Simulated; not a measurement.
**Molecular dynamics of Cs2Al2H15N8**

Input file:

```yaml
accuracy: low
crystal:
  lattice:
    - [7.581137, 0.0, 0.0]
    - [0.0, 7.581137, 0.0]
    - [0.0, 0.0, 5.314711]
  atoms:
    - { symbol: Cs, position: [0.03960463, 0.50160242, 0.74394422] }
    - { symbol: Cs, position: [0.4580604, -0.02706087, 0.2561522] }
    - { symbol: Al, position: [0.48756583, 0.46014222, 0.04367373] }
    - { symbol: Al, position: [0.0180951, 0.01144716, 0.03557797] }
    - { symbol: H, position: [0.20430388, -0.05842368, 0.65715372] }
    - { symbol: H, position: [0.86267068, 1.04010545, 0.62708116] }
    - { symbol: H, position: [0.43571781, 0.65448596, 0.63831983] }
    - { symbol: H, position: [0.38229744, 0.41342578, 0.45732318] }
    - { symbol: H, position: [0.70842787, 0.49986204, 0.41418014] }
    - { symbol: H, position: [0.98244422, 0.20399071, 0.47538968] }
    - { symbol: H, position: [-0.01053528, 0.84280063, 0.44078731] }
    - { symbol: H, position: [0.33185346, 0.10825866, 0.78970542] }
    - { symbol: H, position: [0.70041674, 1.00079523, 0.81964469] }
    - { symbol: H, position: [0.6338075, 0.21946039, 0.83747191] }
    - { symbol: H, position: [0.3228603, 0.73230113, 0.88860233] }
    - { symbol: H, position: [0.20845752, 0.38220187, 0.23625396] }
    - { symbol: H, position: [0.78396197, 0.57767619, 0.13217706] }
    - { symbol: H, position: [0.87769731, 0.29613567, 0.23754105] }
    - { symbol: H, position: [0.14158458, 0.74370942, 0.27597709] }
    - { symbol: "N", position: [0.20132436, 0.0334067, 0.80515651] }
    - { symbol: "N", position: [0.83542719, 1.00129984, 0.81150766] }
    - { symbol: "N", position: [0.50226027, 0.26688019, 0.83485581] }
    - { symbol: "N", position: [0.44241606, 0.68138797, 0.84868109] }
    - { symbol: "N", position: [0.31453358, 0.45608661, 0.30687359] }
    - { symbol: "N", position: [0.70298337, 0.48656746, 0.21224128] }
    - { symbol: "N", position: [0.97991251, 0.20771054, 0.26440815] }
    - { symbol: "N", position: [0.03233736, 0.82593102, 0.25572808] }
basis:
  ecutwfc: 420.0
kpoints:
  mp_grid: { grid: [1, 1, 2] }
hamiltonian:
  xc: pbesol
scf:
  occupations: { method: fermi_dirac, width: 0.05 }
  lower_state_search: "off"
md:
  timestep: 0.5
  n_steps: 210
  ensemble: nvt_langevin
  temperature: 1120.0
  initial_velocities: maxwell_boltzmann
  seed: 868921
  friction: 0.005
```

Run as:

```bash
$ dft run input.yaml --threads 1 --pin off --max-ram 3072MiB --backend cpu --events-out ev --progress --plain --runs-dir out
```

It goes on from the last frame of an earlier run, with new velocities.

Output, in part (step lines):

```
md step     0: t =     0.00 fs  T =  1078.5 K  F+E_penalty+E_count = -15493.04918254 eV  E_kin = 3.764051 eV  (16 SCF iters)
md step     1: t =     0.50 fs  T =  1089.0 K  F+E_penalty+E_count = -15492.96247924 eV  E_kin = 3.800611 eV  (12 SCF iters)
md step     2: t =     1.00 fs  T =  1039.0 K  F+E_penalty+E_count = -15492.85734373 eV  E_kin = 3.626157 eV  (11 SCF iters)
md step     3: t =     1.50 fs  T =  1001.4 K  F+E_penalty+E_count = -15492.76001513 eV  E_kin = 3.494764 eV  (11 SCF iters)
md step     4: t =     2.00 fs  T =   967.9 K  F+E_penalty+E_count = -15492.68050756 eV  E_kin = 3.377913 eV  (12 SCF iters)
md step     5: t =     2.50 fs  T =   976.1 K  F+E_penalty+E_count = -15492.61769248 eV  E_kin = 3.406486 eV  (7 SCF iters)
md step     6: t =     3.00 fs  T =   964.7 K  F+E_penalty+E_count = -15492.60348193 eV  E_kin = 3.366965 eV  (7 SCF iters)
md step     7: t =     3.50 fs  T =   995.5 K  F+E_penalty+E_count = -15492.68162752 eV  E_kin = 3.474203 eV  (7 SCF iters)
[... lines left out ...]
md step   210: t =   105.00 fs  T =   808.9 K  F+E_penalty+E_count = -15491.13925264 eV  E_kin = 2.822906 eV  (12 SCF iters)
```

The steps, from the saved trajectory:

```tsv
time (fs)	T (K)	potential energy less start (eV)
0.0	1079	0.000
3.5	995	0.368
7.0	956	0.487
10.5	1033	0.361
14.0	855	0.946
17.5	809	1.180
21.0	1018	0.547
24.5	1043	0.727
28.0	1045	0.780
31.5	1233	0.330
35.0	1034	1.151
38.5	797	1.703
42.0	878	1.534
45.5	805	1.598
49.0	834	1.630
52.5	1043	1.090
56.0	1148	0.871
59.5	1034	1.255
63.0	975	1.539
66.5	1015	1.488
70.0	951	1.890
73.5	891	1.980
77.0	1054	1.389
80.5	1041	1.463
84.0	981	1.588
87.5	1051	1.228
91.0	994	1.422
94.5	729	1.979
98.0	812	1.758
101.5	907	1.447
105.0	809	1.910
```

The run went to its last step. The mean temperature of the second half is 14 % below the set value. A run of 0.1 ps of so small a system gives no equilibrium averages. Limits of this set-up: coarse k mesh, odd electron count without spin, low accuracy level.

Mean squared displacements from the first frame to the last, about the centre of mass: Cs 0.11 Å², Al 0.07 Å², H 1.63 Å², N 0.45 Å².

Last frame:

```xyz
27
Lattice="7.5811 0.0000 0.0000 0.0000 7.5811 0.0000 0.0000 0.0000 5.3147" Properties=species:S:1:pos:R:3
Cs 0.278 3.533 3.899
Cs 3.356 0.136 1.212
Al 3.865 3.821 0.261
Al 0.245 0.009 0.196
H 1.252 -0.503 3.246
H 5.268 7.304 4.470
H 5.154 5.038 4.525
H 1.881 4.318 1.678
H 5.354 4.013 2.362
H 8.322 1.095 2.404
H -0.275 6.262 2.054
H 2.460 0.307 4.062
H 6.118 7.749 3.571
H 5.227 1.768 4.581
H 4.113 4.944 3.383
H 1.739 2.922 0.529
H 4.801 5.421 1.740
H 7.474 2.331 1.359
H 0.582 5.267 0.837
N 1.419 0.084 4.085
N 6.228 7.749 4.566
N 4.146 2.138 4.686
N 4.294 5.390 4.245
N 1.957 3.954 0.665
N 5.045 4.486 1.467
N 7.781 1.344 1.454
N 0.426 6.139 1.350
```

Run time: 9.1 min on 1 thread of Arm Neoverse V2, on a shared host, peak memory 0.55 GiB.
